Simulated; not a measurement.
# CsH: single points about a listed cell

Aim: see how energy, forces, stress and gap of CsH answer to random distortions, swapped elements, distortions that keep the symmetry, other functionals. Nothing is relaxed unless a step says so.

Method: DFT PBE, scalar-relativistic, plane waves, PAW.

## 1. The structure to begin with

The structure is cubic, space group Pm-3m (No. 221). Conventional cell: a = 3.818 Å, b = 3.818 Å, c = 3.818 Å, α = 90.00°, β = 90.00°, γ = 90.00°. Around Cs (site symmetry m-3m) lie 8 H at 3.31 Å. Around H (site symmetry m-3m) lie 8 Cs at 3.31 Å.

Coordinates:

```cif
data_structure
_symmetry_space_group_name_H-M 'P 1'
_symmetry_Int_Tables_number 1
_cell_length_a 3.8184
_cell_length_b 3.8184
_cell_length_c 3.8184
_cell_angle_alpha 90.000
_cell_angle_beta 90.000
_cell_angle_gamma 90.000
_cell_volume 55.67
loop_
_atom_site_label
_atom_site_type_symbol
_atom_site_fract_x
_atom_site_fract_y
_atom_site_fract_z
_atom_site_occupancy
Cs1 Cs 0.00000 0.00000 0.00000 1
H1 H 0.50000 0.50000 0.50000 1
```

The structure comes from the Materials Project (structure only).

## 2. One element swapped, cell strained: Cs → K, first probe

Against the listed cell: K takes all sites of Cs, and lengths are scaled by 0.911 as a first guess of the size; strain xx, yy, zz, yz, xz, xy = +4.0, +4.0, +4.0, +0.0, +0.0, +0.0 %.

Input file input.yaml:

```yaml
crystal:
  lattice:
    - [3.6152820911, 0.0, 0.0]
    - [0.0, 3.6152820911, 0.0]
    - [0.0, 0.0, 3.6152820911]
  atoms:
    - { symbol: K, position: [0.0, 0.0, 0.0] }
    - { symbol: H, position: [0.5, 0.5, 0.5] }
basis:
  ecutwfc: 420
kpoints:
  mp_grid: { grid: [6, 6, 6] }
hamiltonian:
  xc: pbe
scf:
  occupations: { method: gaussian, width: 0.1 }
output:
  forces: true
  stress: true
  eigenvalues: true
```

The run is started by

```sh
dft run input.yaml --threads 1 --pin off --max-ram 1331MiB --backend cpu --events-out ev --progress --plain --runs-dir out
```

The log of the run:

```text
[... 32 lines left out ...]
SCF 1 converged in 6 iterations: F = -1553.848394 eV  dr2 = 6.51e-10
SCF converged after 6 iterations
Free energy (F): -1553.848394 eV
Harris-Foulkes:  -1553.848394 eV  (|F-HF|=3.37e-10)
Internal energy: -1553.848394 eV  (E = F + TS)
E sigma→0 (E₀):  -1553.848394 eV
Fermi energy:    3.426187 eV
--- Per-component energies (eV) ---
  E_band       = -124.643284
  E_kinetic    = 265.851212
  E_local      = -631.996284  (includes V_loc(G=0)·N_el)
  E_nonlocal   = 13.801758
  E_hartree    = 216.385867
  E_xc         = -143.637440
  E_vxc        = -175.793350  (∫ρ·V_xc dr)
  E_paw        = -782.166996  (= ΣΔE_a)
  E_vpaw       = -29.277452  (= ΣTr[D̂ρ^β])
  E_aug_tail   = -0.001111  (compensation charges beyond the density's cutoff)
  E_ewald      = -492.085400
  E_smearing   = -0.000000  (= −TS)
  E_closure    = 0.000000  (closes the sum)
  Σ components = -1553.848394   (vs F -1553.848394, Δ=0.00e0)
--- Forces (eV/Å), atoms counted from 1 ---
  atom   1  K     -0.00000000     0.00000000     0.00000000
  atom   2  H      0.00000000    -0.00000000     0.00000000
  max |Σ_I F_I| component: 1.18e-30 eV/Å
--- Stress (GPa, compression-positive) ---
       -1.920149       0.000000       0.000000
        0.000000      -1.920149       0.000000
        0.000000       0.000000      -1.920149
  P = ⅓ Tr σ = -1.9201 GPa (-19.201 kbar)
--- Band table (eV; the first three rows and the last of 20) ---
  k-point 0: bands = ["-28.2618", "-11.5517", "-11.5517", "-11.5517", "-0.5640", "7.1833", "7.1833", "8.9592", "11.3899"]
  k-point 1: bands = ["-28.2531", "-11.6562", "-11.5427", "-11.5427", "-0.2626", "6.8703", "7.3447", "8.7086", "10.5277"]
  k-point 2: bands = ["-28.2355", "-11.8575", "-11.5245", "-11.5245", "0.4875", "5.3490", "7.7184", "9.6361", "9.6361"]
  k-point 19: bands = ["-28.1608", "-11.8271", "-11.8271", "-11.8271", "2.4146", "6.2006", "6.2006", "6.2006", "11.4567"]
```

Run time: 0.93 s. Hardware: 1 thread of an Arm CPU, shared host; peak memory 0.25 GiB.

## 3. One element swapped, cell strained: Cs → K

input.yaml: that of step 2 with these lines changed.

```diff
@@ -11,3 +11,3 @@
 kpoints:
-  mp_grid: { grid: [6, 6, 6] }
+  mp_grid: { grid: [8, 8, 8] }
 hamiltonian:
@@ -15,3 +15,3 @@
 scf:
-  occupations: { method: gaussian, width: 0.1 }
+  occupations: { method: gaussian, width: 0.02 }
 output:
@@ -20 +20,2 @@
   eigenvalues: true
+  populations: true
```

The run is started by

```sh
dft run input.yaml --threads 1 --pin off --max-ram 1331MiB --backend cpu --events-out ev --progress --plain --runs-dir out
```

The log of the run (excerpt; [...] marks lines left out):

```text
Warning: RAYON_NUM_THREADS=1 ignored (pool sized by the plan → 1); use --threads N
[...]
Pseudopotentials: kind: paw
Pseudopotential: K, paw, valence charge 9, recommended cutoff 420 eV (normal), K.paw
Pseudopotential: H, paw, valence charge 1, recommended cutoff 420 eV (normal), H.paw
Functional definition: PBE
[...]
Crystal: 2 atoms, lattice volume = 47.253 Å³
Basis set: ecut = 420 eV, 925 PW (Γ), exchange–correlation on 50×50×50 points (8 copies of the dense FFT grid, shifted against one another)
Bands: 9, of which v1, the nominal top of the filled ones, is band 5 counted from 1 (4 counted from 0)
Symmetry: 48 space group operations
Space group: Pm-3m (ITA 221), of the structure as read, at distance tolerance 3.6e-5 Å
k-points: 35 of 512
[...]
SCF iter   1: F=—  HF=-1553.848530 eV  |F-HF|=—  |Δ(HF+E_count)|=         —  Δρ=4.61e-4  dr2=8.21e-5  ethr=1.77e-3  ⟨swp⟩=6.2  Hψ=2472  notcnv=0
[...]
SCF iter   6: F=-1553.848552 eV  HF=-1553.848552 eV  |F-HF|=3.61e-10  |Δ(HF+E_count)|=   5.17e-9  Δρ=1.26e-6  dr2=7.45e-10  ethr=2.69e-10  ⟨swp⟩=2.0  Hψ=976  notcnv=0
[...]
SCF converged after 6 iterations
Free energy (F): -1553.848552 eV
[...]
E sigma→0 (E₀):  -1553.848552 eV
Fermi energy:    3.428478 eV
[...]
--- Forces (eV/Å), atoms counted from 1 ---
  atom   1  K     -0.00000000     0.00000000    -0.00000000
  atom   2  H      0.00000000     0.00000000    -0.00000000
[...]
--- Stress (GPa, compression-positive) ---
       -1.920750       0.000000       0.000000
        0.000000      -1.920750       0.000000
        0.000000       0.000000      -1.920750
  P = ⅓ Tr σ = -1.9207 GPa (-19.207 kbar)
--- Band table (eV; the first three rows and the last of 35) ---
  k-point 0: bands = ["-28.2617", "-11.5516", "-11.5516", "-11.5516", "-0.5643", "7.1833", "7.1833", "8.9588", "11.3900"]
[...]
--- Löwdin populations: 2 sites ---
  site symbol       q [e]
     0      K      8.3487
     1      H      1.5889
  spilling = 0.006240 (of n_electrons = 10.000000)
```

Run time: 1.9 s. Hardware: 1 thread of an Arm CPU, shared host; peak memory 0.27 GiB.

Per atom:

```
atom  Löwdin electrons
  K1              8.35
  H2              1.59
```

## 4. Functional and cell changed: r2SCAN

Against the listed cell: strain xx, yy, zz, yz, xz, xy = +1.0, +1.0, +1.0, +0.0, +0.0, +0.0 %.

Input file input.yaml:

```yaml
crystal:
  lattice:
    - [3.8566308095, 0.0, 0.0]
    - [0.0, 3.8566308095, 0.0]
    - [0.0, 0.0, 3.8566308095]
  atoms:
    - { symbol: Cs, position: [0.0, 0.0, 0.0] }
    - { symbol: H, position: [0.5, 0.5, 0.5] }
basis:
  ecutwfc: 500
kpoints:
  mp_grid: { grid: [8, 8, 8] }
hamiltonian:
  xc: r2scan
scf:
  occupations: { method: gaussian, width: 0.02 }
output:
  forces: true
  stress: true
  eigenvalues: true
```

The run is started by

```sh
dft run input.yaml --threads 1 --pin off --max-ram 1331MiB --backend cpu --events-out ev --progress --plain --runs-dir out
```

The log of the run (excerpt; [...] marks lines left out):

```text
Warning: RAYON_NUM_THREADS=1 ignored (pool sized by the plan → 1); use --threads N
[...]
[... 1 set-up line as earlier in the session ...]
Pseudopotential: Cs, paw, valence charge 9, recommended cutoff 500 eV (meta_gga), Cs.paw
Pseudopotential: H, paw, valence charge 1, recommended cutoff 500 eV (meta_gga), H.paw
Functional definition: r2SCAN
[...]
Crystal: 2 atoms, lattice volume = 57.362 Å³
Basis set: ecut = 500 eV, 1419 PW (Γ), exchange–correlation on 120×120×120 points (64 copies of the dense FFT grid, shifted against one another)
Bands: 9, of which v1, the nominal top of the filled ones, is band 5 counted from 1 (4 counted from 0)
[... 1 set-up line as earlier in the session ...]
Space group: Pm-3m (ITA 221), of the structure as read, at distance tolerance 3.9e-5 Å
k-points: 35 of 512
[...]
SCF iter   1: F=—  HF=-5702.351111 eV  |F-HF|=—  |Δ(HF+E_count)|=         —  Δρ=3.60e-3  dr2=8.11e-3  dr2_τ=5.94e-4  ethr=1.77e-3  ⟨swp⟩=6.9  Hψ=2833  notcnv=0
[...]
SCF iter   6: F=-5702.358807 eV  HF=-5702.358807 eV  |F-HF|=7.73e-11  |Δ(HF+E_count)|=   1.44e-8  Δρ=8.29e-7  dr2=3.52e-10  dr2_τ=3.08e-11  ethr=1.24e-10  ⟨swp⟩=2.1  Hψ=1158  notcnv=0
[...]
SCF converged after 6 iterations
Free energy (F): -5702.358807 eV
[...]
E sigma→0 (E₀):  -5702.358807 eV
Fermi energy:    5.522557 eV
[...]
--- Forces (eV/Å), atoms counted from 1 ---
  atom   1  Cs    -0.00000000     0.00000000    -0.00000000
  atom   2  H      0.00000000    -0.00000000    -0.00000000
[...]
--- Stress (GPa, compression-positive) ---
       -0.429219       0.000000       0.000000
        0.000000      -0.429219       0.000000
        0.000000       0.000000      -0.429219
  P = ⅓ Tr σ = -0.4292 GPa (-4.292 kbar)
--- Band table (eV; the first three rows and the last of 35) ---
  k-point 0: bands = ["-18.5304", "-4.2911", "-4.2911", "-4.2911", "2.0853", "7.7668", "7.7668", "11.6951", "13.8092"]
[...]
```

Run time: 5.9 s. Hardware: 1 thread of an Arm CPU, shared host; peak memory 0.41 GiB.

## 5. A random distortion, cell strained

The change: strain xx, yy, zz, yz, xz, xy = +6.8, +2.0, +5.6, -2.3, +3.0, +1.0 %; atoms moved by 0.10 Å root mean square, at most 0.10 Å.

Input file input.yaml:

```yaml
crystal:
  lattice:
    - [4.078633082, 0.0399023692, 0.1145522562]
    - [0.0399023692, 3.8943948699, -0.0883197895]
    - [0.1145522562, -0.0883197895, 4.0319339456]
  atoms:
    - { symbol: Cs, position: [0.0014194395, -0.0261391622, 0.0007804298] }
    - { symbol: H, position: [0.4985805605, 0.5261391622, 0.4992195702] }
basis:
  ecutwfc: 420
kpoints:
  mp_grid: { grid: [8, 8, 8] }
hamiltonian:
  xc: pbe
scf:
  occupations: { method: gaussian, width: 0.02 }
output:
  forces: true
  stress: true
  eigenvalues: true
```

The run is started by

```sh
dft run input.yaml --threads 1 --pin off --max-ram 1331MiB --backend cpu --events-out ev --progress --plain --runs-dir out
```

The log of the run (excerpt; [...] marks lines left out):

```text
Warning: RAYON_NUM_THREADS=1 ignored (pool sized by the plan → 1); use --threads N
[...]
[... 1 set-up line as earlier in the session ...]
Pseudopotential: Cs, paw, valence charge 9, recommended cutoff 420 eV (normal), Cs.paw
[... 2 set-up lines as earlier in the session ...]
[...]
Crystal: 2 atoms, lattice volume = 63.952 Å³
Basis set: ecut = 420 eV, 1255 PW (Γ), exchange–correlation on 60×54×54 points (8 copies of the dense FFT grid, shifted against one another)
Bands: 9, of which v1, the nominal top of the filled ones, is band 5 counted from 1 (4 counted from 0)
Symmetry: 1 space group operations
Space group: P1 (ITA 1), of the structure as read, at distance tolerance 4.0e-5 Å
k-points: 260 of 512 (time reversal used)
[...]
SCF iter   1: F=—  HF=-5686.818454 eV  |F-HF|=—  |Δ(HF+E_count)|=         —  Δρ=5.45e-4  dr2=2.45e-4  ethr=1.77e-3  ⟨swp⟩=7.1  Hψ=20810  notcnv=0
[...]
SCF iter   6: F=-5686.819164 eV  HF=-5686.819164 eV  |F-HF|=5.13e-10  |Δ(HF+E_count)|=   2.15e-8  Δρ=1.60e-6  dr2=2.27e-9  ethr=1.00e-9  ⟨swp⟩=4.2  Hψ=7986  notcnv=0
[...]
SCF converged after 6 iterations
Free energy (F): -5686.819164 eV
[...]
E sigma→0 (E₀):  -5686.819164 eV
Fermi energy:    4.596110 eV
[...]
--- Forces (eV/Å), atoms counted from 1 ---
  atom   1  Cs    -0.01098240     0.03585589     0.01622329
  atom   2  H      0.01098261    -0.03585714    -0.01622139
[...]
--- Stress (GPa, compression-positive) ---
       -1.551653      -0.083505      -0.104846
       -0.083505       0.069346       0.071804
       -0.104846       0.071804      -1.161598
  P = ⅓ Tr σ = -0.8813 GPa (-8.813 kbar)
--- Band table (eV; the first three rows and the last of 260) ---
  k-point 0: bands = ["-18.4828", "-4.8385", "-4.8083", "-4.6982", "1.6093", "6.7961", "6.8127", "9.4743", "11.8610"]
[...]
```

It took 20 s on 1 thread of an Arm CPU, shared host; peak memory 0.48 GiB.

## 6. Substitution of an element, cell strained: Cs → Li, first probe

What differs from the listed cell: Li takes all sites of Cs, and lengths are scaled by 0.747 as a first guess of the size; strain xx, yy, zz, yz, xz, xy = -1.5, -1.5, -1.5, +0.0, +0.0, +0.0 %.

Input file input.yaml:

```yaml
crystal:
  lattice:
    - [2.80879619, 0.0, 0.0]
    - [0.0, 2.80879619, 0.0]
    - [0.0, 0.0, 2.80879619]
  atoms:
    - { symbol: Li, position: [0.0, 0.0, 0.0] }
    - { symbol: H, position: [0.5, 0.5, 0.5] }
basis:
  ecutwfc: 420
kpoints:
  mp_grid: { grid: [6, 6, 6] }
hamiltonian:
  xc: pbe
scf:
  occupations: { method: gaussian, width: 0.1 }
output:
  forces: true
  stress: true
  eigenvalues: true
```

The run is started by

```sh
dft run input.yaml --threads 1 --pin off --max-ram 1331MiB --backend cpu --events-out ev --progress --plain --runs-dir out
```

The log of the run (excerpt; [...] marks lines left out):

```text
Warning: RAYON_NUM_THREADS=1 ignored (pool sized by the plan → 1); use --threads N
[...]
[... 1 set-up line as earlier in the session ...]
Pseudopotential: Li, paw, valence charge 3, recommended cutoff 420 eV (normal), Li.paw
[... 2 set-up lines as earlier in the session ...]
[...]
Crystal: 2 atoms, lattice volume = 22.160 Å³
Basis set: ecut = 420 eV, 461 PW (Γ), exchange–correlation on 40×40×40 points (8 copies of the dense FFT grid, shifted against one another)
Bands: 6, of which v1, the nominal top of the filled ones, is band 2 counted from 1 (1 counted from 0)
[... 1 set-up line as earlier in the session ...]
Space group: Pm-3m (ITA 221), of the structure as read, at distance tolerance 2.8e-5 Å
k-points: 20 of 216
[...]
SCF iter   1: F=—  HF=-220.746394 eV  |F-HF|=—  |Δ(HF+E_count)|=         —  Δρ=5.81e-3  dr2=7.92e-3  ethr=1.77e-3  ⟨swp⟩=4.5  Hψ=929  notcnv=0
[...]
SCF iter   6: F=-220.743959 eV  HF=-220.743959 eV  |F-HF|=8.42e-11  |Δ(HF+E_count)|=   9.10e-9  Δρ=8.20e-7  dr2=1.49e-10  ethr=5.98e-10  ⟨swp⟩=1.9  Hψ=333  notcnv=0
[...]
SCF converged after 6 iterations
Free energy (F): -220.743959 eV
[...]
E sigma→0 (E₀):  -220.743959 eV
Fermi energy:    2.214132 eV
[...]
--- Forces (eV/Å), atoms counted from 1 ---
  atom   1  Li    -0.00000000    -0.00000000     0.00000000
  atom   2  H      0.00000000     0.00000000     0.00000000
[...]
--- Stress (GPa, compression-positive) ---
       -6.786772      -0.000000       0.000000
       -0.000000      -6.786772       0.000000
       -0.000000       0.000000      -6.786772
  P = ⅓ Tr σ = -6.7868 GPa (-67.868 kbar)
--- Band table (eV; the first three rows and the last of 20) ---
  k-point 0: bands = ["-45.9220", "-4.9191", "11.0178", "11.9976", "11.9976", "11.9976"]
[...]
```

Wall time 0.61 s (1 thread of an Arm CPU, shared host); peak memory 0.23 GiB.

(Continued in part 2 of 2.)
